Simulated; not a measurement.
**SnO2: scans of the energy surface**

Aim: for SnO2, map the energy of atom 3 (O) over a plane and compute energies and forces of randomly disturbed cells.

Method: DFT LDA, scalar-relativistic, plane waves, PAW.

1 further run of the same task is left out (set aside as unsound or not needed).

## Step 1: The starting structure

The structure is tetragonal, space group I4_1/amd (No. 141). Conventional cell: a = 3.972 Å, b = 3.972 Å, c = 10.180 Å, α = 90.00°, β = 90.00°, γ = 90.00°. Sn (site symmetry -4m2) is surrounded by 6 O at 2.04 to 2.07 Å. Around O (site symmetry 2mm) lie 3 Sn at 2.04 to 2.07 Å.

As a file:

```
CELL_PARAMETERS angstrom
-1.98611 1.98611 5.09017
1.98611 -1.98611 5.09017
1.98611 1.98611 -5.09017
ATOMIC_POSITIONS crystal
Sn 0.75000 0.25000 0.50000
Sn 0.00000 0.00000 0.00000
O 0.79700 0.79700 0.00000
O 0.95300 0.45300 0.50000
O 0.20300 0.20300 0.00000
O 0.54700 0.04700 0.50000
```

It goes back to an entry of the Materials Project, which need not be the stable form.

It is the result of an earlier relaxation at this level (volume 13.39 Å³/atom; gap on the mesh: 1.73 eV).

## Step 2: Zero of energy

The reference gives a free energy of -13979.8205 eV, pressure -0.01 GPa, largest force 0.001 eV/Å and gap on the mesh 1.73 eV. It was computed beforehand with the settings of the runs below.

## Step 3: Next: an energy map of one atom

Atom 3 (O) is moved by p along (1.000, 0.000, 0.000) and q along (0.000, 0.000, 1.000) (Å), all else fixed; its images in the other cells move with it. Points alike by symmetry are run once.

## Step 4: At p = -0.200, q = -0.200

Contents of input.yaml:

```yaml
crystal:
  lattice:
    - [-1.9861130365, 1.9861130365, 5.0901677903]
    - [1.9861130365, -1.9861130365, 5.0901677903]
    - [1.9861130365, 1.9861130365, -5.0901677903]
  atoms:
    - { symbol: Sn, position: [0.75, 0.25, 0.5] }
    - { symbol: Sn, position: [0.0, 0.0, 0.0] }
    - { symbol: O, position: [0.7773518656, 0.7270022641, -0.0503496015] }
    - { symbol: O, position: [0.9530024166, 0.4530024166, 0.5] }
    - { symbol: O, position: [0.2030024166, 0.2030024166, 0.0] }
    - { symbol: O, position: [0.5469975834, 0.0469975834, 0.5] }
basis:
  ecutwfc: 420
kpoints:
  mp_grid: { grid: [10, 10, 10] }
hamiltonian:
  xc: lda
scf:
  occupations: { method: gaussian, width: 0.05 }
output:
  forces: true
  stress: true
  eigenvalues: true
```

Run with:

```
$ dft run input.yaml --threads 2 --pin off --max-ram 5120MiB --backend cpu --events-out ev --progress --plain --runs-dir out
```

The program printed (excerpt; [...] marks lines left out):

```text
Warning: RAYON_NUM_THREADS=2 ignored (pool sized by the plan → 2); use --threads N
[...]
Pseudopotentials: kind: paw
Pseudopotential: Sn, paw, valence charge 14, recommended cutoff 420 eV (normal), Sn.paw
Pseudopotential: O, paw, valence charge 6, recommended cutoff 420 eV (normal), O.paw
Functional definition: SPW92
[...]
Crystal: 6 atoms, lattice volume = 80.316 Å³
Basis set: ecut = 420 eV, 1589 PW (Γ), FFT grids on a1+a3, a2+a3, a3
Bands: 32, of which v1, the nominal top of the filled ones, is band 26 counted from 1 (25 counted from 0)
Symmetry: 2 space group operations
Space group: Cm (ITA 8), of the structure as read, at distance tolerance 4.3e-5 Å
k-points: 282 of 1000 (time reversal used)
[...]
SCF iter   1: F=—  HF=-13979.018978 eV  |F-HF|=—  |Δ(HF+E_count)|=         —  Δρ=1.65e-2  dr2=1.86e-1  ethr=1.77e-3  ⟨swp⟩=6.3  Hψ=41078  notcnv=0  defer=20
[...]
SCF iter   8: F=-13978.964128 eV  HF=-13978.964128 eV  |F-HF|=8.00e-8  |Δ(HF+E_count)|=   1.83e-8  Δρ=1.15e-5  dr2=8.98e-8  ethr=1.92e-10  ⟨swp⟩=9.2  Hψ=40084  notcnv=0
[...]
SCF converged after 8 iterations
Free energy (F): -13978.964128 eV
[...]
E sigma→0 (E₀):  -13978.964128 eV
Fermi energy:    7.780892 eV
[...]
--- Forces (eV/Å), atoms counted from 1 ---
  atom   1  Sn    -5.07413030     0.00000000    -0.94438979
  atom   2  Sn    -0.13456791     0.00000000    -0.31741952
  atom   3  O      6.81280512     0.00000000     2.32782625
  atom   4  O     -0.98632323     0.00000000    -0.28768782
  atom   5  O     -0.50196978     0.00000000    -0.18273479
  atom   6  O     -0.11580098     0.00000000    -0.59564722
[...]
--- Stress (GPa, compression-positive) ---
       11.021626       0.000000       0.046780
        0.000000      -0.027324       0.000000
        0.046782       0.000000      -3.236848
  P = ⅓ Tr σ = 2.5858 GPa (25.858 kbar)
--- Band table (eV; the first three rows and the last of 282) ---
[...]
```

Wall time 30 s (2 threads of Intel Xeon Platinum 8375C at 2.90GHz (Ice Lake), shared host); peak memory 0.79 GiB.

## Step 5: Point p = -0.200, q = 0.000

Edit input.yaml of step 4 so:

```diff
@@ -8,3 +8,3 @@
     - { symbol: Sn, position: [0.0, 0.0, 0.0] }
-    - { symbol: O, position: [0.7773518656, 0.7270022641, -0.0503496015] }
+    - { symbol: O, position: [0.7969975834, 0.7466479819, -0.0503496015] }
     - { symbol: O, position: [0.9530024166, 0.4530024166, 0.5] }
```

Run with:

```
$ dft run input.yaml --threads 2 --pin off --max-ram 5120MiB --backend cpu --events-out ev --progress --plain --runs-dir out
```

The program printed (excerpt; [...] marks lines left out):

```text
[...]
SCF converged after 8 iterations
Free energy (F): -13979.290614 eV
[...]
E sigma→0 (E₀):  -13979.290614 eV
Fermi energy:    7.761817 eV
[...]
--- Forces (eV/Å), atoms counted from 1 ---
  atom   1  Sn    -3.78880261     0.00000000    -0.68124010
  atom   2  Sn    -0.05453624     0.00000000    -0.02462407
  atom   3  O      5.67233348     0.00000000     0.60220115
  atom   4  O     -1.34469773     0.00000000     0.20156450
  atom   5  O     -0.40862102     0.00000000    -0.03306853
  atom   6  O     -0.07577379     0.00000000    -0.06483604
[...]
--- Stress (GPa, compression-positive) ---
        8.159197       0.000000       0.240755
        0.000000       0.329254       0.000000
        0.240756       0.000000       1.295528
  P = ⅓ Tr σ = 3.2613 GPa (32.613 kbar)
--- Band table (eV; the first three rows and the last of 282) ---
[...]
```

Run time: 29 s. Hardware: 2 threads of Intel Xeon Platinum 8375C at 2.90GHz (Ice Lake), shared host; peak memory 0.79 GiB.

## Step 6: At p = -0.200, q = 0.200

Edit input.yaml of step 5 so:

```diff
@@ -8,3 +8,3 @@
     - { symbol: Sn, position: [0.0, 0.0, 0.0] }
-    - { symbol: O, position: [0.7969975834, 0.7466479819, -0.0503496015] }
+    - { symbol: O, position: [0.8166433012, 0.7662936997, -0.0503496015] }
     - { symbol: O, position: [0.9530024166, 0.4530024166, 0.5] }
```

Run with:

```
$ dft run input.yaml --threads 2 --pin off --max-ram 5120MiB --backend cpu --events-out ev --progress --plain --runs-dir out
```

The program printed (excerpt; [...] marks lines left out):

```text
Warning: RAYON_NUM_THREADS=2 ignored (pool sized by the plan → 2); use --threads N
[...]
Pseudopotentials: kind: paw
Pseudopotential: Sn, paw, valence charge 14, recommended cutoff 420 eV (normal), Sn.paw
Pseudopotential: O, paw, valence charge 6, recommended cutoff 420 eV (normal), O.paw
Functional definition: SPW92
[...]
Crystal: 6 atoms, lattice volume = 80.316 Å³
Basis set: ecut = 420 eV, 1589 PW (Γ), FFT grids on a1+a3, a2+a3, a3
Bands: 32, of which v1, the nominal top of the filled ones, is band 26 counted from 1 (25 counted from 0)
Symmetry: 2 space group operations
Space group: Cm (ITA 8), of the structure as read, at distance tolerance 4.3e-5 Å
k-points: 282 of 1000 (time reversal used)
[...]
SCF iter   1: F=—  HF=-13979.062713 eV  |F-HF|=—  |Δ(HF+E_count)|=         —  Δρ=1.58e-2  dr2=1.68e-1  ethr=1.77e-3  ⟨swp⟩=6.2  Hψ=40521  notcnv=0  defer=28
[...]
SCF iter   9: F=-13979.012734 eV  HF=-13979.012734 eV  |F-HF|=9.77e-10  |Δ(HF+E_count)|=   2.06e-8  Δρ=2.34e-6  dr2=4.00e-9  ethr=1.92e-10  ⟨swp⟩=5.0  Hψ=30383  notcnv=0
[...]
SCF converged after 9 iterations
Free energy (F): -13979.012734 eV
[...]
E sigma→0 (E₀):  -13979.012734 eV
Fermi energy:    7.863708 eV
[...]
--- Forces (eV/Å), atoms counted from 1 ---
  atom   1  Sn    -2.35883896     0.00000000     0.02332439
  atom   2  Sn     0.32865643     0.00000000     2.59405026
  atom   3  O      4.21691014     0.00000000    -4.05831540
  atom   4  O     -1.82596558     0.00000000     0.77067015
  atom   5  O     -0.31096119     0.00000000     0.17982620
  atom   6  O     -0.04980541     0.00000000     0.49044003
[...]
--- Stress (GPa, compression-positive) ---
        6.638647       0.000000       0.125900
        0.000000       1.017180       0.000000
        0.125901       0.000000      12.981929
  P = ⅓ Tr σ = 6.8793 GPa (68.793 kbar)
--- Band table (eV; the first three rows and the last of 282) ---
[...]
```

Wall time 33 s (2 threads of Intel Xeon Platinum 8375C at 2.90GHz (Ice Lake), shared host); peak memory 0.79 GiB.

## Step 7: Point p = 0.000, q = -0.200

Edit input.yaml of step 6 so:

```diff
@@ -8,3 +8,3 @@
     - { symbol: Sn, position: [0.0, 0.0, 0.0] }
-    - { symbol: O, position: [0.8166433012, 0.7662936997, -0.0503496015] }
+    - { symbol: O, position: [0.7773518656, 0.7773518656, 0.0] }
     - { symbol: O, position: [0.9530024166, 0.4530024166, 0.5] }
```

Run with:

```
$ dft run input.yaml --threads 2 --pin off --max-ram 5120MiB --backend cpu --events-out ev --progress --plain --runs-dir out
```

The program printed (excerpt; [...] marks lines left out):

```text
[...]
SCF converged after 8 iterations
Free energy (F): -13979.596715 eV
[...]
E sigma→0 (E₀):  -13979.596715 eV
Fermi energy:    7.812386 eV
[...]
--- Forces (eV/Å), atoms counted from 1 ---
  atom   1  Sn     0.00000000     0.00000000    -0.44419798
  atom   2  Sn     0.00000000     0.00000000    -0.38130172
  atom   3  O      0.00000000     0.00000000     1.92238003
  atom   4  O      0.00000000     0.00000000    -0.43509731
  atom   5  O      0.00000000     0.00000000    -0.14261009
  atom   6  O      0.00000000     0.00000000    -0.51911869
[...]
--- Stress (GPa, compression-positive) ---
        0.704122       0.000000       0.000000
        0.000000      -0.511568       0.000000
        0.000000       0.000000      -4.490822
  P = ⅓ Tr σ = -1.4328 GPa (-14.328 kbar)
--- Band table (eV; the first three rows and the last of 171) ---
[...]
```

Wall time 18 s (2 threads of Intel Xeon Platinum 8375C at 2.90GHz (Ice Lake), shared host); peak memory 0.61 GiB.

## Step 8: p = 0.000, q = 0.200

Edit input.yaml of step 7 so:

```diff
@@ -8,3 +8,3 @@
     - { symbol: Sn, position: [0.0, 0.0, 0.0] }
-    - { symbol: O, position: [0.7773518656, 0.7773518656, 0.0] }
+    - { symbol: O, position: [0.8166433012, 0.8166433012, 0.0] }
     - { symbol: O, position: [0.9530024166, 0.4530024166, 0.5] }
```

Run with:

```
$ dft run input.yaml --threads 2 --pin off --max-ram 5120MiB --backend cpu --events-out ev --progress --plain --runs-dir out
```

The program printed (excerpt; [...] marks lines left out):

```text
Warning: RAYON_NUM_THREADS=2 ignored (pool sized by the plan → 2); use --threads N
[...]
Pseudopotentials: kind: paw
Pseudopotential: Sn, paw, valence charge 14, recommended cutoff 420 eV (normal), Sn.paw
Pseudopotential: O, paw, valence charge 6, recommended cutoff 420 eV (normal), O.paw
Functional definition: SPW92
[...]
Crystal: 6 atoms, lattice volume = 80.316 Å³
Basis set: ecut = 420 eV, 1589 PW (Γ), FFT grids on a1+a3, a2+a3, a3
Bands: 32, of which v1, the nominal top of the filled ones, is band 26 counted from 1 (25 counted from 0)
Symmetry: 4 space group operations
Space group: Imm2 (ITA 44), of the structure as read, at distance tolerance 4.3e-5 Å
k-points: 171 of 1000 (time reversal used)
[...]
SCF iter   1: F=—  HF=-13979.457565 eV  |F-HF|=—  |Δ(HF+E_count)|=         —  Δρ=1.58e-2  dr2=1.67e-1  ethr=1.77e-3  ⟨swp⟩=6.1  Hψ=24454  notcnv=0  defer=15
[...]
SCF iter   9: F=-13979.407441 eV  HF=-13979.407441 eV  |F-HF|=1.27e-11  |Δ(HF+E_count)|=   2.17e-8  Δρ=1.75e-6  dr2=2.25e-9  ethr=1.92e-10  ⟨swp⟩=5.0  Hψ=18666  notcnv=0
[...]
SCF converged after 9 iterations
Free energy (F): -13979.407441 eV
[...]
E sigma→0 (E₀):  -13979.407441 eV
Fermi energy:    7.853968 eV
[...]
--- Forces (eV/Å), atoms counted from 1 ---
  atom   1  Sn     0.00000000     0.00000000     0.69658573
  atom   2  Sn     0.00000000     0.00000000     2.86873142
  atom   3  O      0.00000000     0.00000000    -4.81822798
  atom   4  O      0.00000000     0.00000000     0.49530938
  atom   5  O      0.00000000     0.00000000     0.20379965
  atom   6  O      0.00000000     0.00000000     0.55380227
[...]
--- Stress (GPa, compression-positive) ---
        0.614812       0.000000       0.000000
        0.000000       0.820683       0.000000
        0.000000       0.000000      12.226459
  P = ⅓ Tr σ = 4.5540 GPa (45.540 kbar)
--- Band table (eV; the first three rows and the last of 171) ---
[...]
```

Wall time 19 s (2 threads of Intel Xeon Platinum 8375C at 2.90GHz (Ice Lake), shared host); peak memory 0.6 GiB.

(Continued in part 2 of 2.)
